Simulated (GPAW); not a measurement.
# MnAu (Pm-3m) in GPAW: further runs, part 2 of 2

GPAW 26.7.0.

## Step 4: Relaxation of cell and atoms, PBEsol, collinear spin, ferromagnetic start, target pressure 30 GPa, at which the enthalpy is minimised

run.py reads:

```python
from ase import Atoms
from ase.filters import FrechetCellFilter
from ase.io import write
from ase.optimize import BFGS
from ase.units import GPa
from gpaw import GPAW, PW, setup_paths

setup_paths.insert(0, '.')

atoms = Atoms(['Au', 'Mn'],
              cell=[[3.20775807, 0.0, 0.0],
                    [0.0, 3.20775807, 0.0],
                    [0.0, 0.0, 3.20775807]],
              scaled_positions=[[0.0, 0.0, 0.0],
                                [0.5, 0.5, 0.5]],
              pbc=True)
atoms.set_initial_magnetic_moments([0.0, 4.0])

calc = GPAW(mode=PW(600),
            xc='PBEsol',
            kpts={'size': (8, 8, 8), 'gamma': True},
            occupations={'name': 'fermi-dirac', 'width': 0.05},
            nbands=26,
            convergence={'density': 1e-05, 'forces': 0.0001},
            maxiter=150,
            txt='gpaw.txt')
atoms.calc = calc
opt = BFGS(FrechetCellFilter(atoms, scalar_pressure=30 * GPa), trajectory='relax.traj', logfile='-')
done = opt.run(fmax=0.02, steps=60)
calc.write('gs.gpw')
write('result.traj', atoms)
print('Converged:', done)
print('Cell:', atoms.cell.cellpar().round(4))
print('Volume:', round(atoms.get_volume(), 4))
print(atoms.get_scaled_positions().round(5))
```

Potentials or basis: PAW data sets generated in the run's folder for this functional, pw.

Started as:

```
gpaw-setup -f PBEsol Au Mn
OMP_NUM_THREADS=1 python run.py
```

gpaw.txt:

```text
__  _  _
 | _ |_)|_||  |
 |__||  | ||/\| - 26.7.0

Input parameters:
  mode=PW(ecut=600.0),
  convergence={'density': 1e-05, 'forces': 0.0001},
  kpts=MonkhorstPack(size=(8, 8, 8), gamma=True),
  maxiter=150,
  nbands=26,
  occupations=Occupations(name='fermi-dirac', width=0.05),
  xc=XC(name='PBEsol')

Diagonalizing LCAO Hamiltonian
Converting LCAO to pw mode
   .-------.
  /|       |
 * |       |
 | |  Mn   |
 | .-------.
 |/       /
 Au------*

Atoms  # Å, Bohr magnetons
|   | symbol |        x |        y |        z |    initial magnetic moments |
|---|--------|----------|----------|----------|-----------------------------|
| 0 |     Au | 0.000000 | 0.000000 | 0.000000 | ( 0.0000,  0.0000,  0.0000) |
| 1 |     Mn | 1.603879 | 1.603879 | 1.603879 | ( 0.0000,  0.0000,  4.0000) |

Unit cell  # Å
| periodic |        x |        y |        z |  lengths |    angles |
|----------|----------|----------|----------|----------|-----------|
|      yes | 3.207758 | 0.000000 | 0.000000 | 3.207758 | 90.000000 |
|      yes | 0.000000 | 3.207758 | 0.000000 | 3.207758 | 90.000000 |
|      yes | 0.000000 | 0.000000 | 3.207758 | 3.207758 | 90.000000 |

Number of symmetries: 48
Symmetry operations  # r_c * U_cc + t_c -> r_c
|    | kind |            matrix            |
|----|------|------------------------------|
|  0 |  E   |  1, 0, 0,  0, 1, 0,  0, 0, 1 |
|  1 |  σ   |  1, 0, 0,  0, 1, 0,  0, 0,-1 |
|  2 |  σ   |  1, 0, 0,  0, 0, 1,  0, 1, 0 |
|  3 |  C4  |  1, 0, 0,  0, 0, 1,  0,-1, 0 |
|  4 |  C4  |  1, 0, 0,  0, 0,-1,  0, 1, 0 |
|  5 |  σ   |  1, 0, 0,  0, 0,-1,  0,-1, 0 |
|  6 |  σ   |  1, 0, 0,  0,-1, 0,  0, 0, 1 |
|  7 |  C2  |  1, 0, 0,  0,-1, 0,  0, 0,-1 |
|  8 |  σ   |  0, 1, 0,  1, 0, 0,  0, 0, 1 |
[... 250 lines left out ...]
Forces  # eV/Ang
|        x |        y |        z |
|----------|----------|----------|
|  0.00000 |  0.00000 |  0.00000 |  # Au   0
| -0.00000 | -0.00000 | -0.00000 |  # Mn   1

Interpolating wave functions to new cell
   .-------.
  /|       |
 * |       |
 | |  Mn   |
 | .-------.
 |/       /
 Au------*

[... 310 lines left out ...]
|  6 |  σ   |  1, 0, 0,  0,-1, 0,  0, 0, 1 |
|  7 |  C2  |  1, 0, 0,  0,-1, 0,  0, 0,-1 |
|  8 |  σ   |  0, 1, 0,  1, 0, 0,  0, 0, 1 |
[... 262 lines left out ...]
Atoms  # Å, Bohr magnetons
|   | symbol |         x |        y |        z |    initial magnetic moments |
|---|--------|-----------|----------|----------|-----------------------------|
| 0 |     Au | -0.000000 | 0.000000 | 0.000000 | ( 0.0000,  0.0000,  0.1292) |
| 1 |     Mn |  1.508935 | 1.508935 | 1.508935 | ( 0.0000,  0.0000,  3.3755) |

Unit cell  # Å
| periodic |        x |         y |         z |  lengths |    angles |
|----------|----------|-----------|-----------|----------|-----------|
|      yes | 3.017869 | -0.000000 | -0.000000 | 3.017869 | 90.000000 |
|      yes | 0.000000 |  3.017869 | -0.000000 | 3.017869 | 90.000000 |
|      yes | 0.000000 | -0.000000 |  3.017869 | 3.017869 | 90.000000 |

Number of symmetries: 48
Symmetry operations  # r_c * U_cc + t_c -> r_c
|    | kind |            matrix            |
|----|------|------------------------------|
|  0 |  E   |  1, 0, 0,  0, 1, 0,  0, 0, 1 |
|  1 |  σ   |  1, 0, 0,  0, 1, 0,  0, 0,-1 |
|  2 |  σ   |  1, 0, 0,  0, 0, 1,  0, 1, 0 |
|  3 |  C4  |  1, 0, 0,  0, 0, 1,  0,-1, 0 |
|  4 |  C4  |  1, 0, 0,  0, 0,-1,  0, 1, 0 |
|  5 |  σ   |  1, 0, 0,  0, 0,-1,  0,-1, 0 |
|  6 |  σ   |  1, 0, 0,  0,-1, 0,  0, 0, 1 |
|  7 |  C2  |  1, 0, 0,  0,-1, 0,  0, 0,-1 |
|  8 |  σ   |  0, 1, 0,  1, 0, 0,  0, 0, 1 |
[... 242 lines left out ...]
Stress tensor  # eV/Ang^3
|         x |         y |         z |
|-----------|-----------|-----------|
| -0.178412 |  0.000000 |  0.000000 |
|  0.000000 | -0.178412 |  0.000000 |
|  0.000000 |  0.000000 | -0.178412 |

Forces  # eV/Ang
|       x |        y |        z |
|---------|----------|----------|
| 0.00000 |  0.00000 |  0.00000 |  # Au   0
| 0.00000 | -0.00000 | -0.00000 |  # Mn   1

Interpolating wave functions to new cell

            Mn

       Au

Atoms  # Å, Bohr magnetons
|   | symbol |         x |        y |        z |    initial magnetic moments |
|---|--------|-----------|----------|----------|-----------------------------|
| 0 |     Au | -0.000000 | 0.000000 | 0.000000 | ( 0.0000,  0.0000,  0.1117) |
| 1 |     Mn |  1.506534 | 1.506534 | 1.506534 | ( 0.0000,  0.0000,  3.4402) |

Unit cell  # Å
| periodic |        x |         y |         z |  lengths |    angles |
|----------|----------|-----------|-----------|----------|-----------|
|      yes | 3.013068 | -0.000000 |  0.000000 | 3.013068 | 90.000000 |
|      yes | 0.000000 |  3.013068 | -0.000000 | 3.013068 | 90.000000 |
|      yes | 0.000000 | -0.000000 |  3.013068 | 3.013068 | 90.000000 |

Number of symmetries: 48
Symmetry operations  # r_c * U_cc + t_c -> r_c
|    | kind |            matrix            |
|----|------|------------------------------|
|  0 |  E   |  1, 0, 0,  0, 1, 0,  0, 0, 1 |
|  1 |  σ   |  1, 0, 0,  0, 1, 0,  0, 0,-1 |
|  2 |  σ   |  1, 0, 0,  0, 0, 1,  0, 1, 0 |
|  3 |  C4  |  1, 0, 0,  0, 0, 1,  0,-1, 0 |
|  4 |  C4  |  1, 0, 0,  0, 0,-1,  0, 1, 0 |
|  5 |  σ   |  1, 0, 0,  0, 0,-1,  0,-1, 0 |
|  6 |  σ   |  1, 0, 0,  0,-1, 0,  0, 0, 1 |
|  7 |  C2  |  1, 0, 0,  0,-1, 0,  0, 0,-1 |
|  8 |  σ   |  0, 1, 0,  1, 0, 0,  0, 0, 1 |
[... 240 lines left out ...]
Stress tensor  # eV/Ang^3
|         x |         y |         z |
|-----------|-----------|-----------|
| -0.186992 |  0.000000 |  0.000000 |
|  0.000000 | -0.186992 |  0.000000 |
|  0.000000 |  0.000000 | -0.186992 |

Forces  # eV/Ang
|        x |       y |       z |
|----------|---------|---------|
|  0.00000 | 0.00000 | 0.00000 |  # Au   0
| -0.00000 | 0.00000 | 0.00000 |  # Mn   1

# Writing to gs.gpw (mode='')
```

Results:

```yaml
Free_energy: -13.6827 eV
Relaxed_volume: 13.68 Å³/atom
Relaxed_cell: a = 3.013 Å, b = 3.013 Å, c = 3.013 Å, α = 90.00°, β = 90.00°, γ = 90.00°
Space_group_after_relaxing_to_0.05_Å: Pm-3m (No. 221)
Energy_change_on_relaxing_the_enthalpy_is_what_falls: +159.0 meV/atom
Ionic_steps: 5
Pressure_after_relaxing: 30.0 GPa
Band_gap_on_the_k_mesh: none (metal or under the smearing width)
Net_moment: 3.73 μB per cell
Site_moments: Au +0.11; Mn +3.43 μB
```

Step by step:
```tsv
step	energy change (eV)	largest force (eV/Å)	pressure (GPa)	volume (Å³)
1	0.0000	0.0000	-5.16	33.01
2	-0.0082	0.0000	5.18	30.54
3	0.5323	0.0000	41.08	26.39
4	0.2941	0.0000	28.58	27.49
5	0.3180	0.0000	29.96	27.35
```

Final structure:
```
CELL_PARAMETERS angstrom
3.01307 0.00000 0.00000
0.00000 3.01307 0.00000
0.00000 0.00000 3.01307
ATOMIC_POSITIONS crystal
Au 0.00000 0.00000 0.00000
Mn 0.50000 0.50000 0.50000
```

Caveat: with these Cu and Au data sets, volumes or pressures lay over 1.5 % or 2 GPa off other programs in two to four cells of ten; each step starts from the last one's moments, so a moment once lost doesn't come back; the real-space grid changes only in steps as the cell moves; the volume moved by over 15 % at a fixed basis, so the end points are rough. The run has no spin-orbit coupling, so splittings on Au are missing.

## Step 5: The runs side by side

```csv
cell,target pressure,gap on the mesh (eV),pressure (GPa),moment (μB)
relaxed to 10 GPa,10 GPa,none,10.0,3.84
relaxed to 20 GPa,20 GPa,none,20.0,3.79
relaxed to 30 GPa,30 GPa,none,30.0,3.73
```

Alike in all rows: task relaxation of cell and atoms; level PBEsol; potentials or basis PAW data sets generated in the run's folder for this functional, pw; spin collinear, ferromagnetic start; k mesh 8 × 8 × 8; cutoff (eV) 600; smearing fermi-dirac 0.05 eV.

Caveats: with these Cu and Au data sets, volumes or pressures lay over 1.5 % or 2 GPa off other programs in two to four cells of ten; each step starts from the last one's moments, so a moment once lost doesn't come back; the real-space grid changes only in steps as the cell moves; the volume moved by over 15 % at a fixed basis, so the end points are rough (some runs).

Absolute energies hang on the potentials; compare differences alone.
